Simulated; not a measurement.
# ZrPt3: one candidate structure, part 2 of 2

Where does ZrPt3 go from the start given, structure listed in a database for this formula (P6_3/mmc, No. 194)?

DFT PBE, scalar-relativistic, plane waves, PAW.

### 6 Results

This closing draws on all 2 parts. Changes of volume or cell count from the first structure of part 1.

Formation energies count from the elements, computed with the same settings in runs not shown here.

```
                          quantity                                                                       value
                              cell  a = 5.723 Å, b = 5.723 Å, c = 9.354 Å, α = 90.00°, β = 90.00°, γ = 120.00°
                       space group                                                          P6_3/mmc (No. 194)
                            volume                                                               16.58 Å³/atom
                   gap on the mesh                                                                none (metal)
formation energy from the elements                                                              -1.045 eV/atom
```

In words: The space group stayed P6_3/mmc, and from the first guess the volume went from 16.32 to 16.58 Å³/atom. With -1.04 eV/atom it lies under the elements, which doesn't yet make it stable against other compounds of them. Spin-orbit coupling is left out for Pt.

Time and hardware: 3 timed runs behind this (inputs of 16 atoms) needed 32 s to 16 min of wall time each, on one thread of Arm Neoverse V1. For example: PBE single point, 32 s; PBE cell relaxation, 16 min. The times give a sense of scale, and aren't a controlled comparison. The hosts were shared with other jobs. The program was a development build.
